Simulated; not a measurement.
# Ta2AlN3: one candidate of a structure search, part 3 of 3

Aim: relax a trial structure of Ta2AlN3 and see where it ends.

DFT PBE, scalar-relativistic, plane waves, PAW.

**6. Full relaxation**

The end of the coarse run is made exact in the group found at a tolerance of 0.06 Å and reduced to its primitive cell.

File input.yaml:

```yaml
crystal:
  lattice:
    - [2.9285837861, 0.0, 0.0]
    - [-1.464291893, 2.5362279559, 0.0]
    - [0.0, 0.0, 8.3697137377]
  atoms:
    - { symbol: Ta, position: [0.0, 0.0, 0.172823779] }
    - { symbol: Ta, position: [0.0, 0.0, 0.827176221] }
    - { symbol: Al, position: [0.0, 0.0, 0.5] }
    - { symbol: "N", position: [0.6666666667, 0.3333333333, 0.0] }
    - { symbol: "N", position: [0.6666666667, 0.3333333333, 0.3462288331] }
    - { symbol: "N", position: [0.6666666667, 0.3333333333, 0.6537711669] }
basis:
  ecutwfc: 420
kpoints:
  mp_grid: { grid: [12, 12, 6] }
hamiltonian:
  xc: pbe
scf:
  occupations: { method: gaussian, width: 0.1 }
output:
  forces: true
  stress: true
  eigenvalues: true
relax:
  adjacent_minimum: "off"
  f_tol: 0.01
  max_steps: 80
  cell: { stress_tol: 0.05 }
```

The run is started by

```bash
dft run input.yaml --threads 1 --pin off --max-ram 2560MiB --backend cpu --events-out ev --progress --plain --runs-dir out
```

Standard output:

```text
Warning: RAYON_NUM_THREADS=1 ignored (pool sized by the plan → 1); use --threads N
Engine: dft, x86_64-unknown-linux-gnu
Pseudopotentials: kind: paw
Pseudopotential: Ta, paw, valence charge 13, recommended cutoff 420 eV (normal), Ta.paw
Pseudopotential: Al, paw, valence charge 3, recommended cutoff 420 eV (normal), Al.paw
Pseudopotential: N, paw, valence charge 5, recommended cutoff 420 eV (normal), N.paw
Functional definition: PBE
  parameter kappa = 0.804
  parameter beta = 0.06672455060314922
  exchange = pbe_x(kappa = kappa, mu = beta*pi^2/3)
  correlation = pbe_c(beta = beta)
Crystal: 6 atoms, lattice volume = 62.167 Å³
Basis set: ecut = 420 eV, 1191 PW (Γ), exchange–correlation on 40×40×120 points (8 copies of the dense FFT grid, shifted against one another)
Bands: 28, of which v1, the nominal top of the filled ones, is band 22 counted from 1 (21 counted from 0)
Symmetry: 12 space group operations
Space group: P-6m2 (ITA 187), of the structure as read, at distance tolerance 4.0e-5 Å
k-points: 76 of 864 (time reversal used)
Non-local potential: Ta, projectors of the file, l = 0: 3, l = 1: 2, l = 2: 2, l = 3: 1
Non-local potential: Al, projectors of the file, l = 0: 2, l = 1: 2, l = 2: 1
Non-local potential: N, projectors of the file, l = 0: 2, l = 1: 2, l = 2: 1
PAW form: soft (Blöchl's): semilocal exchange-correlation on the pseudo side does not see the compensation charge
PAW one-centre angular grid: Ta, 590 points (default); XC on 64 Gauss nodes
PAW one-centre angular grid: Al, 110 points (default); XC on 64 Gauss nodes
PAW one-centre angular grid: N, 110 points (default); XC on 64 Gauss nodes
Initial density: superposition of atomic densities (neutral atoms: chi_scale 0, normalization atom), corrected by the library's trained network
Initial wavefunctions: pseudopotential atomic-orbital guess
Functional: x = pbe(κ = 0.804, μ = 0.2195149727645171), c = pbe(β = 0.06672455060314922)
SCF iter   1: F=—  HF=-21559.609863 eV  |F-HF|=—  |Δ(HF+E_count)|=         —  Δρ=9.78e-3  dr2=8.82e-2  ethr=1.77e-3  ⟨swp⟩=5.4  Hψ=9521  notcnv=0
preconditioner: auto → none  [insulator: Δε(μ)=0.101 eV  Ē_g=10.286 eV  σ=0.100 eV  W_gap=0.51  n_scr=12 (ndim 8)  ℏωp=24.9 eV  f_vac=0.000  D(μ)=0.12/eV (n_scr^D=0)  ε∞_Penn≈6.9]
SCF iter   2: F=—  HF=-21559.593790 eV  |F-HF|=—  |Δ(HF+E_count)|=   1.61e-2  Δρ=4.07e-3  dr2=3.94e-3  ethr=2.01e-4  ⟨swp⟩=2.0  Hψ=3685  notcnv=0  defer=76
SCF iter   3: F=—  HF=-21559.594522 eV  |F-HF|=—  |Δ(HF+E_count)|=   7.32e-4  Δρ=1.87e-3  dr2=7.42e-4  ethr=8.95e-6  ⟨swp⟩=2.5  Hψ=3157  notcnv=0  defer=76
SCF iter   4: F=—  HF=-21559.594961 eV  |F-HF|=—  |Δ(HF+E_count)|=   4.39e-4  Δρ=1.88e-4  dr2=7.39e-5  ethr=1.69e-6  ⟨swp⟩=2.4  Hψ=3034  notcnv=0  defer=76
SCF iter   5: F=—  HF=-21559.594956 eV  |F-HF|=—  |Δ(HF+E_count)|=   4.41e-6  Δρ=7.31e-5  dr2=2.09e-6  ethr=1.68e-7  ⟨swp⟩=2.0  Hψ=2803  notcnv=0  defer=76
SCF iter   6: F=-21559.594957 eV  HF=-21559.594957 eV  |F-HF|=2.08e-8  |Δ(HF+E_count)|=   8.39e-7  Δρ=1.56e-5  dr2=7.28e-8  ethr=2.27e-10  ⟨swp⟩=8.1  Hψ=10080  notcnv=0
SCF 1 converged in 6 iterations: F = -21559.594957 eV  dr2 = 7.28e-8
relax step   1: F+E_penalty+E_count = -21559.59495721 eV  Δ(F+E_penalty+E_count) = +0.000e0 eV  max|allowed force component| = 8.997e-2 eV/Å  Δτ_max = 0.0000 Å  P = -0.098 GPa  Ω = 62.167 Å³  (6 SCF iters, dr2 threshold 1.00e-7 eV, accepted)
Crystal: 6 atoms, lattice volume = 62.182 Å³
Initial density: handed on by an earlier stage of this run
Initial wavefunctions: those handed on with the density
iter 1 solved again at ethr=2.88e-6 eV; its pass at ethr=3.10e-3 eV (dr2=1.27e-3 eV) is discarded
SCF iter   1: F=—  HF=-21559.595224 eV  |F-HF|=—  |Δ(HF+E_count)|=         —  Δρ=9.95e-4  dr2=1.18e-3  ethr=2.88e-6  ⟨swp⟩=1.4  Hψ=9775  notcnv=0
preconditioner: auto → Kerker (q_TF=auto, 2.575 Å⁻¹)  [metal: Δε(μ)=0.065 eV  Ē_g=10.303 eV  σ=0.100 eV  W_gap=0.32  n_scr=12 (ndim 8)  ℏωp=24.9 eV  f_vac=0.000  D(μ)=0.11/eV (n_scr^D=0)]
SCF iter   2: F=—  HF=-21559.595114 eV  |F-HF|=—  |Δ(HF+E_count)|=   1.11e-4  Δρ=4.51e-4  dr2=3.55e-4  ethr=2.69e-6  ⟨swp⟩=1.2  Hψ=2151  notcnv=0
SCF iter   3: F=—  HF=-21559.595079 eV  |F-HF|=—  |Δ(HF+E_count)|=   3.43e-5  Δρ=1.47e-4  dr2=9.80e-5  ethr=8.06e-7  ⟨swp⟩=1.0  Hψ=2129  notcnv=0
SCF iter   4: F=—  HF=-21559.595066 eV  |F-HF|=—  |Δ(HF+E_count)|=   1.37e-5  Δρ=8.88e-5  dr2=9.36e-6  ethr=2.23e-7  ⟨swp⟩=2.0  Hψ=2573  notcnv=0
SCF iter   5: F=—  HF=-21559.595064 eV  |F-HF|=—  |Δ(HF+E_count)|=   1.39e-6  Δρ=4.56e-5  dr2=1.77e-6  ethr=2.13e-8  ⟨swp⟩=2.0  Hψ=3093  notcnv=0
SCF iter   6: F=-21559.595064 eV  HF=-21559.595064 eV  |F-HF|=8.54e-8  |Δ(HF+E_count)|=   3.10e-7  Δρ=1.29e-5  dr2=1.47e-7  ethr=1.15e-9  ⟨swp⟩=6.3  Hψ=8672  notcnv=0
SCF 2 converged in 6 iterations: F = -21559.595064 eV  dr2 = 1.47e-7
relax step   2: F+E_penalty+E_count = -21559.59506401 eV  Δ(F+E_penalty+E_count) = -1.068e-4 eV  max|allowed force component| = 8.783e-2 eV/Å  Δτ_max = 0.0049 Å  P = -0.260 GPa  Ω = 62.182 Å³  energy of the carried Pulay correction = -4.385e-5 eV  (6 SCF iters, dr2 threshold 5.06e-7 eV, accepted)
Crystal: 6 atoms, lattice volume = 62.135 Å³
iter 1 solved again at ethr=4.82e-7 eV; its pass at ethr=3.10e-3 eV (dr2=2.12e-4 eV) is discarded
SCF iter   1: F=—  HF=-21559.595471 eV  |F-HF|=—  |Δ(HF+E_count)|=         —  Δρ=4.06e-4  dr2=2.10e-4  ethr=4.82e-7  ⟨swp⟩=2.0  Hψ=11356  notcnv=0
preconditioner: auto → Kerker (q_TF=auto, 2.576 Å⁻¹)  [metal: Δε(μ)=0.067 eV  Ē_g=10.305 eV  σ=0.100 eV  W_gap=0.34  n_scr=12 (ndim 8)  ℏωp=24.9 eV  f_vac=0.000  D(μ)=0.11/eV (n_scr^D=0)]
SCF iter   2: F=—  HF=-21559.595460 eV  |F-HF|=—  |Δ(HF+E_count)|=   1.11e-5  Δρ=1.84e-4  dr2=6.49e-5  ethr=4.77e-7  ⟨swp⟩=1.7  Hψ=2202  notcnv=0
SCF iter   3: F=—  HF=-21559.595453 eV  |F-HF|=—  |Δ(HF+E_count)|=   7.65e-6  Δρ=8.54e-5  dr2=2.48e-5  ethr=1.47e-7  ⟨swp⟩=1.1  Hψ=2144  notcnv=0
SCF iter   4: F=—  HF=-21559.595449 eV  |F-HF|=—  |Δ(HF+E_count)|=   3.71e-6  Δρ=4.69e-5  dr2=2.47e-6  ethr=5.64e-8  ⟨swp⟩=2.0  Hψ=2669  notcnv=0
SCF iter   5: F=-21559.595448 eV  HF=-21559.595449 eV  |F-HF|=2.25e-7  |Δ(HF+E_count)|=   4.55e-7  Δρ=2.19e-5  dr2=3.07e-7  ethr=1.10e-9  ⟨swp⟩=3.6  Hψ=8710  notcnv=0
SCF 3 converged in 5 iterations: F = -21559.595448 eV  dr2 = 3.07e-7
relax step   3: F+E_penalty+E_count = -21559.59544839 eV  Δ(F+E_penalty+E_count) = -3.844e-4 eV  max|allowed force component| = 1.613e-2 eV/Å  Δτ_max = 0.0018 Å  P = -0.033 GPa  Ω = 62.135 Å³  energy of the carried Pulay correction = +9.183e-5 eV  (5 SCF iters, dr2 threshold 4.82e-7 eV, accepted)
Crystal: 6 atoms, lattice volume = 62.125 Å³
iter 1 solved again at ethr=3.23e-8 eV; its pass at ethr=3.10e-3 eV (dr2=1.42e-5 eV) is discarded
SCF iter   1: F=—  HF=-21559.595486 eV  |F-HF|=—  |Δ(HF+E_count)|=         —  Δρ=1.04e-4  dr2=1.39e-5  ethr=3.23e-8  ⟨swp⟩=2.0  Hψ=11356  notcnv=0
preconditioner: auto → Kerker (q_TF=auto, 2.576 Å⁻¹)  [metal: Δε(μ)=0.072 eV  Ē_g=10.307 eV  σ=0.100 eV  W_gap=0.36  n_scr=12 (ndim 8)  ℏωp=24.9 eV  f_vac=0.000  D(μ)=0.11/eV (n_scr^D=0)]
SCF iter   2: F=—  HF=-21559.595494 eV  |F-HF|=—  |Δ(HF+E_count)|=   7.24e-6  Δρ=4.84e-5  dr2=4.48e-6  ethr=3.15e-8  ⟨swp⟩=2.1  Hψ=2413  notcnv=0
SCF iter   3: F=—  HF=-21559.595493 eV  |F-HF|=—  |Δ(HF+E_count)|=   6.52e-7  Δρ=2.24e-5  dr2=1.75e-6  ethr=1.02e-8  ⟨swp⟩=1.1  Hψ=2135  notcnv=0
SCF iter   4: F=—  HF=-21559.595493 eV  |F-HF|=—  |Δ(HF+E_count)|=   2.75e-7  Δρ=1.11e-5  dr2=2.36e-7  ethr=3.97e-9  ⟨swp⟩=2.0  Hψ=2684  notcnv=0
SCF iter   5: F=-21559.595493 eV  HF=-21559.595493 eV  |F-HF|=1.20e-8  |Δ(HF+E_count)|=   3.72e-8  Δρ=5.20e-6  dr2=1.61e-8  ethr=2.05e-10  ⟨swp⟩=4.5  Hψ=7049  notcnv=0
SCF 4 converged in 5 iterations: F = -21559.595493 eV  dr2 = 1.61e-8
relax step   4: F+E_penalty+E_count = -21559.59549269 eV  Δ(F+E_penalty+E_count) = -4.430e-5 eV  max|allowed force component| = 7.208e-3 eV/Å  Δτ_max = 0.0006 Å  P = +0.012 GPa  Ω = 62.125 Å³  energy of the carried Pulay correction = +1.194e-4 eV  (5 SCF iters, dr2 threshold 9.03e-8 eV, accepted)
Initial wavefunctions: pseudopotential atomic-orbital guess (no wavefunctions were taken with the density)
iter 1 solved again at ethr=1.99e-8 eV; its pass at ethr=3.10e-3 eV (dr2=8.77e-6 eV) is discarded
SCF iter   1: F=—  HF=-21559.595405 eV  |F-HF|=—  |Δ(HF+E_count)|=         —  Δρ=5.16e-6  dr2=1.41e-8  ethr=1.99e-8  ⟨swp⟩=3.8  Hψ=15923  notcnv=0
preconditioner: auto → Kerker (q_TF=auto, 2.576 Å⁻¹)  [metal: Δε(μ)=0.073 eV  Ē_g=10.307 eV  σ=0.100 eV  W_gap=0.36  n_scr=12 (ndim 8)  ℏωp=24.9 eV  f_vac=0.000  D(μ)=0.11/eV (n_scr^D=0)]
SCF iter   2: F=—  HF=-21559.595418 eV  |F-HF|=—  |Δ(HF+E_count)|=   1.35e-5  Δρ=2.15e-6  dr2=2.99e-9  ethr=3.20e-11  ⟨swp⟩=2.5  Hψ=3793  notcnv=0
SCF iter   3: F=—  HF=-21559.595418 eV  |F-HF|=—  |Δ(HF+E_count)|=  2.84e-10  Δρ=1.06e-6  dr2=1.08e-9  ethr=6.79e-12  ⟨swp⟩=1.0  Hψ=2128  notcnv=0
SCF iter   4: F=—  HF=-21559.595418 eV  |F-HF|=—  |Δ(HF+E_count)|=  3.64e-12  Δρ=2.83e-7  dr2=1.58e-10  ethr=2.45e-12  ⟨swp⟩=2.2  Hψ=2929  notcnv=0
SCF iter   5: F=-21559.595418 eV  HF=-21559.595418 eV  |F-HF|=1.46e-11  |Δ(HF+E_count)|=  1.82e-11  Δρ=1.31e-7  dr2=3.09e-11  ethr=1.00e-12  ⟨swp⟩=4.8  Hψ=7306  notcnv=0
SCF 5 converged in 5 iterations: F = -21559.595418 eV  dr2 = 3.09e-11
relax step   5: F+E_penalty+E_count = -21559.59541825 eV  Δ(F+E_penalty+E_count) = +7.444e-5 eV  max|allowed force component| = 7.194e-3 eV/Å  Δτ_max = 0.0000 Å  P = +0.010 GPa  Ω = 62.125 Å³  stress off target by 3.89e-2 GPa  SCF on the basis re-selected at this cell (its energy is not comparable with the rows above)  (5 SCF iters)
basis re-selected at this cell: Δ(F+E_penalty+E_count) = +7.444e-5 eV, ΔP = -0.003 GPa vs the last step (what re-selecting the basis moved, of the pressure what is left beyond the Pulay correction that the steps carried, after the strain that the cell walked since its last selection, with what the two solves' SCF thresholds leave and, on support functions, any second-order correction that the steps lacked; it is no measure of the basis error at this ecutwfc). This SCF's stress stands 3.89e-2 GPa from its target on what of the cell is left free (relax.cell.stress_tol is 5.00e-2 GPa) and its largest allowed force component is 7.19e-3 eV/Å (relax.f_tol is 1.00e-2 eV/Å): within both
SCF converged after 5 iterations
Free energy (F): -21559.595418 eV
Harris-Foulkes:  -21559.595418 eV  (|F-HF|=1.46e-11)
Internal energy: -21559.594856 eV  (E = F + TS)
E sigma→0 (E₀):  -21559.595137 eV
Entropy (-TS):   -0.000562 eV (-0.094 meV/atom)
Fermi energy:    17.976905 eV
--- Per-component energies (eV) ---
  E_band       = -121.792395
  E_kinetic    = 1156.938559
  E_local      = -2154.718338  (includes V_loc(G=0)·N_el)
  E_nonlocal   = 173.771444
  E_hartree    = 831.345988
  E_xc         = -661.662925
  E_vxc        = -672.771913  (∫ρ·V_xc dr)
  E_paw        = -17642.691482  (= ΣΔE_a)
  E_vpaw       = -287.704474  (= ΣTr[D̂ρ^β])
  E_aug_tail   = 0.000511  (compensation charges beyond the density's cutoff)
  E_ewald      = -3262.578614
  E_smearing   = -0.000562  (= −TS)
  E_closure    = 0.000000  (closes the sum)
  Σ components = -21559.595418   (vs F -21559.595418, Δ=0.00e0)
--- Forces (eV/Å), atoms counted from 1 ---
  atom   1  Ta     0.00000000     0.00000000     0.00539819
  atom   2  Ta     0.00000000     0.00000000    -0.00539819
  atom   3  Al     0.00000000     0.00000000     0.00000000
  atom   4  N      0.00000000     0.00000000     0.00000000
  atom   5  N      0.00000000     0.00000000    -0.00719449
  atom   6  N      0.00000000     0.00000000     0.00719449
  max |Σ_I F_I| component: 7.03e-16 eV/Å
--- Stress (GPa, compression-positive) ---
       -0.004979      -0.000000       0.000000
        0.000000      -0.004979       0.000000
        0.000000       0.000000       0.038916
  P = ⅓ Tr σ = 0.0097 GPa (0.097 kbar)
--- Band table (eV; the first three rows and the last of 76) ---
  k-point 0: bands = ["-50.8269", "-50.8030", "-17.9033", "-17.4565", "-16.8788", "-16.8788", "-16.8405", "-16.8405", "-0.5134", "1.2872", "1.4017", "9.2078", "9.4135", "13.3578", "13.3578", "14.2227", "14.2227", "14.4433", "14.4433", "14.6197", "14.8335", "18.4063", "18.4063", "18.7880", "19.3441", "19.6984", "19.6984", "21.5137"]
  k-point 1: bands = ["-50.8269", "-50.8030", "-17.9029", "-17.4569", "-16.8788", "-16.8788", "-16.8405", "-16.8405", "-0.4577", "0.8879", "1.7745", "8.6140", "10.1373", "13.3673", "13.3673", "13.8516", "14.1671", "14.1671", "14.4923", "14.4923", "15.5429", "18.3601", "18.3601", "18.6137", "19.4694", "19.7877", "19.7877", "21.4320"]
  k-point 2: bands = ["-50.8269", "-50.8030", "-17.9022", "-17.4577", "-16.8788", "-16.8788", "-16.8405", "-16.8405", "-0.3039", "0.4787", "2.0908", "8.1409", "11.0152", "12.9598", "13.3879", "13.3879", "14.0854", "14.0854", "14.5596", "14.5596", "16.2335", "18.2342", "18.2786", "18.2786", "19.7644", "19.9694", "19.9694", "20.8422"]
  k-point 75: bands = ["-50.7380", "-50.7154", "-17.6520", "-17.6287", "-17.5745", "-17.5596", "-17.4986", "-17.2521", "1.9320", "2.1206", "2.9393", "9.9377", "10.0383", "10.0884", "10.4046", "10.8377", "11.8614", "12.0444", "13.0116", "13.6911", "17.1275", "17.5694", "18.1601", "19.8734", "21.3096", "21.3248", "22.5737", "22.5892"]
--- Relaxed structure (4 steps of the walk, 4 accepted, 1 SCFs on fresh bases) ---
  F+E_penalty+E_count = -21559.59541825 eV   max|allowed force component| = 7.194e-3 eV/Å   (the final SCF, on the basis selected at the relaxed cell)
  cell:  # Å, volume = 62.1253 Å³
    - [2.9282613592095705, -2.886440341267367e-11, 0.0]
    - [-1.4641306795797882, 2.53594872601027, 0.0]
    - [0.0, 0.0, 8.366002849176029]
  atoms:
    - { symbol: Ta, position: [-2.775557561562892e-17, -5.906194309537173e-34, 0.1731542266585748] }
    - { symbol: Ta, position: [-2.775557561562892e-17, -1.1981137028891967e-33, 0.8268457733414253] }
    - { symbol: Al, position: [-2.775557561562892e-17, -1.4006117935493037e-33, 0.49999999999999994] }
    - { symbol: N, position: [0.6666666666666666, 0.3333333333333333, 1.295387400887911e-20] }
    - { symbol: N, position: [0.6666666666666666, 0.3333333333333333, 0.34664092994636786] }
    - { symbol: N, position: [0.6666666666666666, 0.3333333333333333, 0.6533590700536324] }
```

It took 28 s on 1 thread of Intel Xeon 6975P-C (Granite Rapids), shared host; peak memory 0.43 GiB.

Step by step:

| step | E - E(step 1) (eV/cell) | largest force component (eV/Å) | pressure (GPa) | volume (Å³) |
| --- | --- | --- | --- | --- |
| 1 | 0.0000 | 0.0900 | -0.10 | 62.17 |
| 2 | -0.0001 | 0.0878 | -0.26 | 62.18 |
| 3 | -0.0005 | 0.0161 | -0.03 | 62.13 |
| 4 | -0.0005 | 0.0072 | 0.01 | 62.13 |
| 5 | -0.0005 | 0.0072 | 0.01 | 62.13 |

Step 1 is the start. Step 5 repeats the geometry before it on a plane-wave basis chosen anew for that cell, so its energy need not be comparable with the rows above.

|  | before | after | change |
| --- | --- | --- | --- |
| a (Å) | 2.929 | 2.928 | 0.0 % |
| b (Å) | 2.929 | 2.928 | 0.0 % |
| c (Å) | 8.370 | 8.366 | 0.0 % |
| volume (Å³/atom) | 10.36 | 10.35 | -0.1 % |
| shortest distance (Å) | 2.125 | 2.122 | -0.1 % |
| space group (0.01 Å) | P-6m2 | P-6m2 | same |

Forces and stress were held to the start's 12 operations: a distortion of lower symmetry was not tested.

**7. Changed: hubbard.sites [{species: Ta, l: d, u_eff: 5.0}], hubbard.double_counting fll**

File input.yaml:

```yaml
crystal:
  lattice:
    - [2.9282613592, 0.0, 0.0]
    - [-1.4641306796, 2.535948726, 0.0]
    - [0.0, 0.0, 8.3660028492]
  atoms:
    - { symbol: Ta, position: [0.0, 0.0, 0.1731542267] }
    - { symbol: Ta, position: [0.0, 0.0, 0.8268457733] }
    - { symbol: Al, position: [0.0, 0.0, 0.5] }
    - { symbol: "N", position: [0.6666666667, 0.3333333333, 0.0] }
    - { symbol: "N", position: [0.6666666667, 0.3333333333, 0.3466409299] }
    - { symbol: "N", position: [0.6666666667, 0.3333333333, 0.6533590701] }
basis:
  ecutwfc: 420
kpoints:
  mp_grid: { grid: [12, 12, 6] }
hamiltonian:
  xc: pbe
  hubbard: { sites: [{ species: Ta, l: d, u_eff: 5.0 }], double_counting: fll }
scf:
  occupations: { method: gaussian, width: 0.1 }
output:
  forces: true
  eigenvalues: true
  stress: true
```

The run is started by

```bash
dft run input.yaml --threads 1 --pin off --max-ram 2560MiB --backend cpu --events-out ev --progress --plain --runs-dir out
```

Standard output, shortened:

```text
Warning: RAYON_NUM_THREADS=1 ignored (pool sized by the plan → 1); use --threads N
Ta: projections on atomic orbitals take those of the free atom [Kr 4d10 4f14] 5s2 5p6 5d3 6s2, of charge +0.00 (hamiltonian.pseudopotentials.projection_atoms); the dataset's partial waves leave at most 6.0e-5 of an orbital's norm unspanned inside its sphere
[...]
  atom   3  Al     0.00000000     0.00000000     0.00000000
  atom   4  N      0.00000000     0.00000000     0.00000000
  atom   5  N      0.00000000     0.00000000     0.20796541
  atom   6  N     -0.00000000     0.00000000    -0.20796541
[...]
--- Stress (GPa, compression-positive) ---
        3.600687       0.000000       0.000000
       -0.000000       3.600687       0.000000
        0.000000       0.000000       2.794603
  P = ⅓ Tr σ = 3.3320 GPa (33.320 kbar)
--- Band table (eV; the first three rows and the last of 76) ---
[...]
Occupation matrices written to <dir>
```

It took 11 s on 1 thread of Intel Xeon 6975P-C (Granite Rapids), shared host; peak memory 0.48 GiB.

```csv
run,ending,energy change,pressure (GPa),gap (eV),force (eV/Å),cycles,time
step 6,converged,0,0.0,0.00,0.01,-,28 s
variant,converged,+1.89 eV/atom (U changed: no physical gain or loss),3.3,0.00,0.21,11,11 s
```

Changing the Hubbard U moves the energy by +1.89 eV/atom, and the pressure goes from 0.0 to 3.3 GPa and the largest force goes from 0.01 to 0.21 eV/Å. The U term adds an energy of its own, so the shift says nothing about which run is better.

**8. Outcome**

What follows sums up all 3 parts. Changes of volume or cell count from the first structure of part 1.

| quantity | value |
| --- | --- |
| symmetry at the end (tolerance 0.05 Å) | space group P-6m2 (No. 187) |
| conventional cell | a = 2.928 Å, b = 2.928 Å, c = 8.366 Å, α = 90.00°, β = 90.00°, γ = 120.00° |
| volume | 10.35 Å³/atom |
| energy over the elements (uncorrected; H, N, O, F and Cl as molecules) | -0.93 eV/atom |
| gap on the mesh | none (metal) |

What this shows: The space group P-6m2 (No. 187) is kept, and the volume per atom shrinks by 22.3 % from the first guess. A negative formation energy is needed for stability but isn't enough; other structures and compounds were not set against it here. No finished test with a distortion of lower symmetry is shown, so the end may be a saddle point. Spin-orbit coupling is left out for Ta. Other magnetic orders were not searched.
